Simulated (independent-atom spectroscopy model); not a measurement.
**Yb5Ge3: what X-rays and electrons would show**

What would one expect for Yb5Ge3? Wanted: its electron mean free paths, its attenuation of X-rays, its fluorescence spectrum and its X-ray refractive index.

The numbers are computed with independent-atom spectroscopy model (version 2): independent atoms, textbook formulas over atomic cross sections; no chemical shifts or fine structure; level and line energies, yields and scattering factors come from tables.

### 1 What is given

| Quantity | Value |
| --- | --- |
| formula | Yb5Ge3 |
| density | 9.063 g/cm³ (from a deposited cell) |
| molar mass | 1083.16 g/mol |
| atoms per volume | 40.3 per nm³ |

```tsv
element	atoms (%)	mass (%)
Yb	62.5	79.9
Ge	37.5	20.1
```

### 2 Inelastic and elastic paths

Model: electron mean free paths: inelastic by TPP-2M with the stated gap parameter, elastic and transport from Dirac partial-wave cross sections of free atoms, attenuation length as the inelastic path times 1 - 0.738 albedo.

The inputs of this calculation:

```json
{
  "elements": ["Yb", "Ge"],
  "counts": [5, 3],
  "density": 9.063,
  "electron_energy": [100.0, 200.0, 500.0, 1200.0, 2000.0, 2190.0, 3210.0, 5000.0],
  "valence_electrons": 52,
  "tpp_gap_parameter": 0.0
}
```

Units: density in g/cm³, electron_energy in eV, tpp_gap_parameter in eV.

The script writes no log. Its result record:

```text
{
  "status": "converged",
  "inelastic [nm]": [0.50686, 0.66002, 1.15, 2.1672, 3.2188, 3.4581, 4.6973, 6.7466],
  "elastic [nm]": [0.31249, 0.4477, 0.71491, 1.1194, 1.4698, 1.5449, 1.9081, 2.4522],
  "transport [nm]": [1.8847, 2.1669, 2.6489, 5.4274, 9.561, 10.715, 17.414, 31.623],
  "albedo": [0.21193, 0.23348, 0.30272, 0.28536, 0.25186, 0.244, 0.21244, 0.17583],
  "attenuation_length [nm]": [0.42758, 0.5463, 0.89308, 1.7108, 2.6205, 2.8354, 3.9608, 5.8712],
  "plasmon_energy [eV]": 18.999
}
```

```tsv
energy (eV)	inelastic (nm)	elastic (nm)	transport (nm)	3 × attenuation length (nm)
100.0	0.507	0.312	1.88	1.28
200.0	0.660	0.448	2.17	1.64
500.0	1.15	0.715	2.65	2.68
1200	2.17	1.12	5.43	5.13
2000	3.22	1.47	9.56	7.86
2190	3.46	1.54	10.7	8.51
3210	4.70	1.91	17.4	11.9
5000	6.75	2.45	31.6	17.6
```

### 3 How far X-rays get

Model: mass attenuation by the mixture rule over the Elam, Ravel and Sieber tables (photoabsorption, coherent and incoherent scattering); narrow-beam half-value layer.

The inputs of this calculation:

```json
{
  "elements": ["Yb", "Ge"],
  "counts": [5, 3],
  "density": 9.063,
  "photon_energy": [1.67, 17.48, 20, 30, 140.5, 323.0, 475.0, 511, 661.7]
}
```

Units: density in g/cm³, photon_energy in keV.

The script writes no log. Its result record:

```text
{
  "status": "converged",
  "mass_attenuation [cm^2/g]": [4224.0, 76.109, 53.456, 18.227, 1.3534, 0.22204, 0.12592, 0.11536, 0.088046],
  "half_value_layer [mm]": [0.00018106, 0.010049, 0.014307, 0.041961, 0.56512, 3.4445, 6.074, 6.63, 8.6864],
  "photo_share [%]": [99.783, 97.36, 96.783, 94.193, 86.66, 55.133, 36.386, 33.239, 23.747],
  "coherent_share [%]": [0.21698, 2.5414, 3.0664, 5.2908, 5.7743, 7.6483, 6.4611, 6.1264, 4.8622],
  "incoherent_share [%]": [0.00023259, 0.09864, 0.1501, 0.51666, 7.566, 37.219, 57.153, 60.635, 71.391]
}
```

With the share that passes 1 mm:

```tsv
energy (keV)	μ/ρ (cm²/g)	μ (1/cm)	half-value layer (mm)	through 1 mm
1.670	4220	38300	1.81e-04	< 1e-13
17.48	76.1	690	0.0100	< 1e-13
20.00	53.5	484	0.0143	< 1e-13
30.00	18.2	165	0.0420	6.7e-08
140.5	1.35	12.3	0.565	0.29
323.0	0.222	2.01	3.44	0.82
475.0	0.126	1.14	6.07	0.89
511.0	0.115	1.05	6.63	0.90
661.7	0.0880	0.798	8.69	0.92
```

### 4 Fluorescence lines

Model: primary fluorescence of a thick sample under monochromatic X-rays (Sherman equation, cascade cross sections of xraylib); no secondary enhancement or detector response; lines over 1 keV and 0.3 percent, close pairs merged; depth is the 1/e depth of the way in and out.

The inputs of this calculation:

```json
{
  "elements": ["Yb", "Ge"],
  "counts": [5, 3],
  "density": 9.063,
  "photon_energy": 17.479,
  "incidence_angle": 90,
  "take_off_angle": 30
}
```

Units: density in g/cm³, photon_energy in keV, incidence_angle in degrees, take_off_angle in degrees.

The script writes no log. Its result record:

```text
{
  "status": "converged",
  "line_element": ["Yb", "Yb", "Yb", "Yb", "Yb", "Yb", "Yb", "Yb", "Yb", "Yb", "Ge", "Yb", "Ge"],
  "line_name": ["Ma1+2", "Ll", "La1+2", "Ln", "Lb4", "Lb1", "Lb6", "Lb3", "Lb2+15", "Lg1", "Ka1+2", "Lg2+3", "Kb1+3"],
  "line_energy [keV]": [1.5215, 6.5455, 7.4109, 7.5801, 8.3134, 8.4019, 8.4564, 8.5366, 8.7574, 9.7801, 9.8758, 10.121, 10.98],
  "line_intensity [% of strongest]": [1.5241, 3.4114, 100.0, 1.7009, 14.059, 77.615, 1.3553, 19.604, 23.635, 9.3385, 91.595, 4.5871, 11.342],
  "line_depth [um]": [0.25667, 2.1767, 2.829, 2.962, 3.5554, 3.6287, 3.674, 3.7406, 3.9248, 2.4505, 2.5022, 2.0229, 2.1633]
}
```

Spectrum (XRF), without widths or background.

```
 Yb Mα1+2 1.521      1.52 
    Yb Lℓ 6.545      3.41 #
 Yb Lα1+2 7.411       100 ################################
    Yb Lη 7.580      1.70 #
   Yb Lβ4 8.313      14.1 ####
   Yb Lβ1 8.402      77.6 #########################
   Yb Lβ6 8.456      1.36 
   Yb Lβ3 8.537      19.6 ######
Yb Lβ2+15 8.757      23.6 ########
   Yb Lγ1 9.780      9.34 ###
 Ge Kα1+2 9.876      91.6 #############################
 Yb Lγ2+3 10.12      4.59 #
 Ge Kβ1+3 10.98      11.3 ####
```
(% of the strongest)

### 5 X-ray refractive index

Model: refractive index n = 1 - delta + i beta from Henke atomic scattering factors, independent atoms (rough under about 100 eV); 1/e length of the intensity, critical angle sqrt(2 delta) where beta is under 0.3 delta.

The inputs of this calculation:

```json
{
  "elements": ["Yb", "Ge"],
  "counts": [5, 3],
  "density": 9.063,
  "photon_energy": [87.5, 277.0, 331.0, 676.8, 694.0, 6403.8, 8047.8, 9251.7, 22162.9]
}
```

Units: density in g/cm³, photon_energy in eV.

The script writes no log. Its result record:

```text
{
  "status": "converged",
  "delta": [0.021, 0.0073431, 0.0058822, 0.0020089, 0.0019196, 3.5536e-05, 2.1788e-05, 1.5948e-05, 3.157e-06],
  "beta": [0.036082, 0.0068785, 0.0047283, 0.00083862, 0.00078338, 3.2051e-06, 1.4133e-06, 2.1663e-06, 1.6304e-07],
  "attenuation_length [um]": [0.031251, 0.051782, 0.06304, 0.17383, 0.18148, 4.807, 8.6743, 4.9227, 27.305],
  "critical_angle [deg]": ["-", "-", "-", "-", "-", 0.48302, 0.37822, 0.32359, 0.14397],
  "electron_density [1/A^3]": 2.2477
}
```

As a table, with the wavelength and the ratio β/δ:

```tsv
energy (eV)	λ (nm)	δ	β	β/δ	1/e length (μm)
87.500	14.17	0.0210	0.0361	1.7	0.0313
277.00	4.476	0.00734	0.00688	0.94	0.0518
331.00	3.746	0.00588	0.00473	0.80	0.0630
676.80	1.832	0.00201	8.39e-04	0.42	0.174
694.00	1.787	0.00192	7.83e-04	0.41	0.181
6403.8	0.1936	3.55e-05	3.21e-06	0.090	4.81
8047.8	0.1541	2.18e-05	1.41e-06	0.065	8.67
9251.7	0.1340	1.59e-05	2.17e-06	0.14	4.92
22163	0.05594	3.16e-06	1.63e-07	0.052	27.3
```

### 6 Results

```
                               quantity                 value
              inelastic path at 1200 eV               2.17 nm
               attenuation length there               1.71 nm
           free-electron plasmon energy               19.0 eV
half-value layer at 1.670 and 661.7 keV  1.81e-04 and 8.69 mm
            strongest fluorescence line   Yb Lα1+2, 7.411 keV
                     depth of that line               2.83 μm
                       δ, β at 22163 eV    3.16e-06, 1.63e-07
                 1/e length at 22163 eV               27.3 μm
                   critical angle there                0.144°
```

At 1200 eV, 95 % of a signal at normal exit comes from the top 5.1 nm (three attenuation lengths). Above that the inelastic path grows about as energy to the power 0.80. Compton scattering overtakes photoabsorption between 323.0 and 475.0 keV. In the fluorescence the strongest is Yb Lα1+2 at 7.411 keV; Yb gives 71 % of the summed signal with 62 % of the atoms. Ge Kα1+2 follows closely at 92 %. Yb Lγ1 and Ge Kα1+2 lie only 96 eV apart and may overlap. β rises between 8048 and 9252 eV, so an absorption edge lies between them. Bonding is absent from the model, so shifts and fine structure near edges are missing.
